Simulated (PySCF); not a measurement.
# FH₇N₂Si₂: electronic structure in real space

Aim: take FH₇N₂Si₂ and localise its valence orbitals, pull one bond apart with RHF, UHF and CASSCF and measure its response to a uniform field.

Computed with PySCF 2.14.0. Level: levels as typed in each script, gas phase, geometry from GFN2-xTB.

### Step 1. Where the work starts

SMILES `N[SiH](F)N[SiH3]`, 12 atoms, charge 0, spin multiplicity 1.

Bond lengths: N1–Si2 1.714 Å, N1–H6 1.007 Å, N1–H7 1.006 Å, Si2–F3 1.617 Å, Si2–N4 1.719 Å, Si2–H8 1.451 Å, N4–Si5 1.735 Å, N4–H9 1.006 Å, Si5–H10 1.459 Å, Si5–H11 1.465 Å, Si5–H12 1.468 Å. Angles: Si2–N1–H6 119.2°, Si2–N1–H7 118.6°, H6–N1–H7 110.1°, N1–Si2–F3 114.4°, N1–Si2–N4 106.7°, N1–Si2–H8 108.9°, F3–Si2–N4 105.5°, F3–Si2–H8 104.1°, N4–Si2–H8 117.5°, Si2–N4–Si5 128.0°, Si2–N4–H9 114.1°, Si5–N4–H9 115.7°, N4–Si5–H10 108.4°, N4–Si5–H11 104.5°, N4–Si5–H12 110.9°, H10–Si5–H11 112.1°, H10–Si5–H12 110.2°, H11–Si5–H12 110.6°.

As a file:

```
N     2.1951   -0.8915    0.2474
Si    0.9257    0.0823   -0.3674
F     0.8143    1.5438    0.3146
N    -0.5442   -0.7193    0.0240
Si   -2.1480   -0.0574    0.0519
H     2.0993   -1.3043    1.1609
H     3.1443   -0.5942    0.1003
H     1.1840    0.3642   -1.7673
H    -0.4863   -1.7228   -0.0112
H    -2.1544    1.0947    0.9474
H    -2.9877   -1.1490    0.5515
H    -2.5725    0.3446   -1.2951
```

### Step 2. Localised orbitals (B3LYP/cc-pvdz)

Contents of input.py:

```python
import numpy as np
from pyscf import gto, scf, dft, lo
from pyscf.data.elements import chemcore

def solve(mol, dm0=None, hcore=None):
    mf = (dft.UKS if mol.spin else dft.RKS)(mol, xc='b3lyp')
    mf.grids.level = 3
    mf = mf.density_fit(auxbasis='def2-universal-jkfit')
    mf.conv_tol, mf.max_cycle = 1e-8, 80
    if hcore is not None:
        mf.get_hcore = lambda *args: hcore
    mf.kernel(dm0)
    if not mf.converged:
        mf = mf.newton().run(mf.mo_coeff, mf.mo_occ, max_cycle=30)
    assert mf.converged, 'SCF not converged'
    return mf

mol = gto.M(atom='''
N      2.19507    -0.89155     0.24737
Si     0.92569     0.08230    -0.36744
F      0.81434     1.54385     0.31456
N     -0.54421    -0.71932     0.02404
Si    -2.14797    -0.05742     0.05192
H      2.09933    -1.30430     1.16092
H      3.14431    -0.59422     0.10030
H      1.18401     0.36418    -1.76735
H     -0.48632    -1.72280    -0.01124
H     -2.15436     1.09473     0.94738
H     -2.98770    -1.14900     0.55147
H     -2.57247     0.34456    -1.29507
''', basis='cc-pvdz', charge=0, spin=0, verbose=4)
mf = solve(mol)
occ_all = mf.mo_coeff[:, mf.mo_occ > 0]
occ = occ_all[:, chemcore(mol):]
loc = lo.ibo.ibo(mol, occ, iaos=lo.iao.iao(mol, occ_all))
fock, s = mf.get_fock(), mf.get_ovlp()
ortho = lo.orth_ao(mol, 'meta_lowdin')
ortho = lo.vec_lowdin(lo.iao.iao(mol, occ_all), s)
labels = lo.iao.reference_mol(mol).ao_labels(fmt=None)
vir = lo.vvo.livvo(mol, occ_all, mf.mo_coeff[:, mf.mo_occ == 0])
both = np.hstack([loc, vir])
p = (ortho.T @ s @ both) ** 2
pop = np.array([p[[l[0] == a for l in labels]].sum(0) for a in range(mol.natm)])
spd = np.array([[p[[l[0] == a and l[2][-1] == k for l in labels]].sum(0) for k in 'spd'] for a in range(mol.natm)])
eps = np.einsum('pi,pq,qi->i', both, fock, both)
for i in np.argsort(eps):
    top = np.argsort(-pop[:, i])[:3]
    print('%3d %s %9.4f Eh ' % (i + 1, 'occ' if i < loc.shape[1] else 'vir', eps[i]), '  '.join('%s%d %.3f' % (mol.atom_symbol(a), a + 1, pop[a, i]) for a in top))
np.savez('result.npz', c=both, nocc=loc.shape[1], pop=pop, spd=spd, eps=eps, e=mf.e_tot)
```

Command:

```console
OMP_NUM_THREADS=1 python input.py
```

What it wrote:

```text
[ENV] PYSCF_TMPDIR <dir>
[ENV] PYSCF_MAX_MEMORY 1375
[INPUT] verbose = 4
[INPUT] num. atoms = 12
[INPUT] num. electrons = 58
[INPUT] charge = 0
[INPUT] spin (= nelec alpha-beta = 2S) = 0
[INPUT] symmetry False subgroup None
[INPUT] Mole.unit = angstrom
[INPUT] Symbol           X                Y                Z      unit          X                Y                Z       unit  Magmom
[INPUT]  1 N      2.195070000000  -0.891550000000   0.247370000000 AA    4.148081124249  -1.684785326356   0.467461551434 Bohr   0.0
[INPUT]  2 Si     0.925690000000   0.082300000000  -0.367440000000 AA    1.749300576249   0.155524460052  -0.694360967210 Bohr   0.0
[INPUT]  3 F      0.814340000000   1.543850000000   0.314560000000 AA    1.538879572278   2.917453677410   0.594432249743 Bohr   0.0
[INPUT]  4 N     -0.544210000000  -0.719320000000   0.024040000000 AA   -1.028407854250  -1.359317795922   0.045429016035 Bohr   0.0
[INPUT]  5 Si    -2.147970000000  -0.057420000000   0.051920000000 AA   -4.059075023782  -0.108508074073   0.098114580387 Bohr   0.0
[INPUT]  6 H      2.099330000000  -1.304300000000   1.160920000000 AA    3.967158745083  -2.464769784270   2.193820852530 Bohr   0.0
[INPUT]  7 H      3.144310000000  -0.594220000000   0.100300000000 AA    5.941884750731  -1.122913057739   0.189539530294 Bohr   0.0
[INPUT]  8 H      1.184010000000   0.364180000000  -1.767350000000 AA    2.237454628746   0.688200460044  -3.339807466250 Bohr   0.0
[INPUT]  9 H     -0.486320000000  -1.722800000000  -0.011240000000 AA   -0.919011608898  -3.255620167401  -0.021240521640 Bohr   0.0
[INPUT] 10 H     -2.154360000000   1.094730000000   0.947380000000 AA   -4.071150373718   2.068739880345   1.790288735890 Bohr   0.0
[INPUT] 11 H     -2.987700000000  -1.149000000000   0.551470000000 AA   -5.645934742363  -2.171295317125   1.042127265914 Bohr   0.0
[INPUT] 12 H     -2.572470000000   0.344560000000  -1.295070000000 AA   -4.861263763660   0.651124033480  -2.447327612140 Bohr   0.0

nuclear repulsion = 311.284004832733
number of shells = 46
number of NR pGTOs = 209
number of NR cGTOs = 113
basis = cc-pvdz
ecp = {}

******** <class 'pyscf.df.df_jk.DFRKS'> ********
method = DFRKS
initial guess = minao
damping factor = 0
level_shift factor = 0
DIIS = <class 'pyscf.scf.diis.CDIIS'>
diis_start_cycle = 1
diis_space = 8
diis_damp = 0
SCF conv_tol = 1e-08
SCF conv_tol_grad = None
SCF max_cycles = 80
direct_scf = False
XC library pyscf.dft.libxc version 7.0.0
    S. Lehtola, C. Steigemann, M. J.T. Oliveira, and M. A.L. Marques.,  SoftwareX 7, 1–5 (2018)
XC functionals = b3lyp
    P. J. Stephens, F. J. Devlin, C. F. Chabalowski, and M. J. Frisch.,  J. Phys. Chem. 98, 11623 (1994)
radial grids:
    Treutler-Ahlrichs [JCP 102, 346 (1995); DOI:10.1063/1.469408] (M4) radial grids

becke partition: Becke, JCP 88, 2547 (1988); DOI:10.1063/1.454033
pruning grids: <function nwchem_prune at 0x79491446b600>
grids dens level: 3
symmetrized grids: False
atomic radii adjust function: <function treutler_atomic_radii_adjust at 0x79491446bba0>
small_rho_cutoff = 0
Set gradient conv threshold to 0.0001
Initial guess from minao.
tot grids = 149088
******** <class 'pyscf.df.df.DF'> ********
auxbasis = def2-universal-jkfit
init E= -792.98984497981
  HOMO = -0.317136264562496  LUMO = -0.0285372332874712  gap/eV = 7.85318
cycle= 1 E= -792.579080040344  delta_E= 0.411  |g|= 0.814  |ddm|= 2.82
  HOMO = -0.172843220157195  LUMO = 0.0385302286151412  gap/eV = 5.75176
cycle= 2 E= -792.42957865674  delta_E= 0.15  |g|= 1.21  |ddm|= 1.48
  HOMO = -0.263092894667293  LUMO = 0.0211771942444039  gap/eV = 7.73538
cycle= 3 E= -792.704736168538  delta_E= -0.275  |g|= 0.0606  |ddm|= 0.946
  HOMO = -0.260885908048008  LUMO = 0.022469636211774  gap/eV = 7.71050
cycle= 4 E= -792.70522320072  delta_E= -0.000487  |g|= 0.0387  |ddm|= 0.0719
  HOMO = -0.260818379982466  LUMO = 0.0220916034855376  gap/eV = 7.69837
cycle= 5 E= -792.705527581391  delta_E= -0.000304  |g|= 0.00537  |ddm|= 0.0293
  HOMO = -0.261193468000887  LUMO = 0.0220282358895147  gap/eV = 7.70686
cycle= 6 E= -792.705534978186  delta_E= -7.4e-06  |g|= 0.000618  |ddm|= 0.00522
  HOMO = -0.261175436047329  LUMO = 0.0220693176732243  gap/eV = 7.70748
cycle= 7 E= -792.705535083888  delta_E= -1.06e-07  |g|= 0.000167  |ddm|= 0.000752
  HOMO = -0.261190662889729  LUMO = 0.0220641627241669  gap/eV = 7.70776
cycle= 8 E= -792.705535088756  delta_E= -4.87e-09  |g|= 0.000102  |ddm|= 0.000209
  HOMO = -0.261181111759395  LUMO = 0.0220656902062819  gap/eV = 7.70754
cycle= 9 E= -792.705535090847  delta_E= -2.09e-09  |g|= 1.72e-05  |ddm|= 8.5e-05
  HOMO = -0.261185541484056  LUMO = 0.0220641365636021  gap/eV = 7.70762
Extra cycle  E= -792.705535090789  delta_E= 5.78e-11  |g|= 2.44e-05  |ddm|= 3.34e-05
converged SCF energy = -792.705535090789
 Iterative localization: IB/P4/2x2, 8 iter; Final gradient 3.28e-09
 Iterative localization: IB/P4/2x2, 12 iter; Final gradient 1.86e-09
  8 occ   -0.8952 Eh  F3 0.835  Si2 0.157  H8 0.003
  1 occ   -0.7315 Eh  F3 0.996  Si2 0.002  H8 0.001
  7 occ   -0.6303 Eh  N4 0.625  H9 0.359  Si2 0.010
  6 occ   -0.6126 Eh  N1 0.627  H7 0.365  Si2 0.008
  2 occ   -0.6095 Eh  N1 0.628  H6 0.365  Si2 0.006
  4 occ   -0.5619 Eh  N1 0.725  Si2 0.268  H8 0.003
 11 occ   -0.5598 Eh  N4 0.718  Si2 0.270  Si5 0.005
  3 occ   -0.5498 Eh  N4 0.716  Si5 0.271  Si2 0.008
 13 occ   -0.4207 Eh  H8 0.566  Si2 0.429  H6 0.003
 10 occ   -0.4059 Eh  F3 0.961  Si2 0.032  N1 0.003
 14 occ   -0.4041 Eh  H11 0.559  Si5 0.437  Si2 0.002
  9 occ   -0.4023 Eh  F3 0.970  Si2 0.022  H8 0.005
 12 occ   -0.4022 Eh  H10 0.553  Si5 0.443  H9 0.002
  5 occ   -0.4001 Eh  H12 0.561  Si5 0.436  H10 0.001
 15 occ   -0.2911 Eh  N1 0.925  Si2 0.069  F3 0.003
 16 occ   -0.2907 Eh  N4 0.898  Si2 0.046  Si5 0.030
 17 vir    0.1650 Eh  Si5 0.734  N4 0.256  N1 0.002
 20 vir    0.1787 Eh  Si2 0.773  F3 0.127  N1 0.081
 19 vir    0.2111 Eh  Si5 0.543  H12 0.418  N4 0.036
 25 vir    0.2125 Eh  Si5 0.545  H10 0.430  N4 0.023
 26 vir    0.2128 Eh  Si5 0.556  H11 0.428  N4 0.014
 18 vir    0.2250 Eh  Si2 0.716  N4 0.217  F3 0.033
 27 vir    0.2444 Eh  Si2 0.667  N1 0.217  N4 0.065
 24 vir    0.2545 Eh  Si2 0.523  H8 0.396  N4 0.035
 22 vir    0.2999 Eh  H9 0.633  N4 0.362  H10 0.002
 23 vir    0.3000 Eh  H6 0.629  N1 0.367  H8 0.003
 21 vir    0.3003 Eh  H7 0.630  N1 0.367  N4 0.003
```

It took 9.3 s on 1 thread of Intel Xeon 6975P-C (Granite Rapids), shared host; peak memory 0.49 GiB.

### Step 3. What the saved matrices give

Intrinsic bond orbitals (IBO), occupied:

- very polar σ bond F3–Si2 (F3 84 %, Si2 16 %; −24.4 eV)
- lone pair on F3 (sp0.9-type) (F3 100 %; −19.9 eV)
- σ bond N4–H9 (N4 62 %, H9 36 %; −17.1 eV)
- σ bond N1–H7 (N1 63 %, H7 36 %; −16.7 eV)
- σ bond N1–H6 (N1 63 %, H6 36 %; −16.6 eV)
- σ bond N1–Si2 (N1 72 %, Si2 27 %; −15.3 eV)
- σ bond N4–Si2 (N4 72 %, Si2 27 %; −15.2 eV)
- σ bond N4–Si5 (N4 72 %, Si5 27 %; −15.0 eV)
- σ bond H8–Si2 (H8 57 %, Si2 43 %; −11.4 eV)
- lone pair on F3 (p-type) (F3 96 %, Si2 3 %; −11.1 eV)
- σ bond H11–Si5 (H11 56 %, Si5 44 %; −11.0 eV)
- lone pair on F3 (p-type) (F3 97 %; −10.9 eV)
- σ bond H10–Si5 (H10 55 %, Si5 44 %; −10.9 eV)
- σ bond H12–Si5 (H12 56 %, Si5 44 %; −10.9 eV)
- lone pair on N1 (sp13.3-type) (N1 92 %, Si2 7 %; −7.9 eV)
- lone pair on N4 (p-type) (N4 90 %, Si2 5 %; −7.9 eV)

(Part 1 of 3 ends here.)
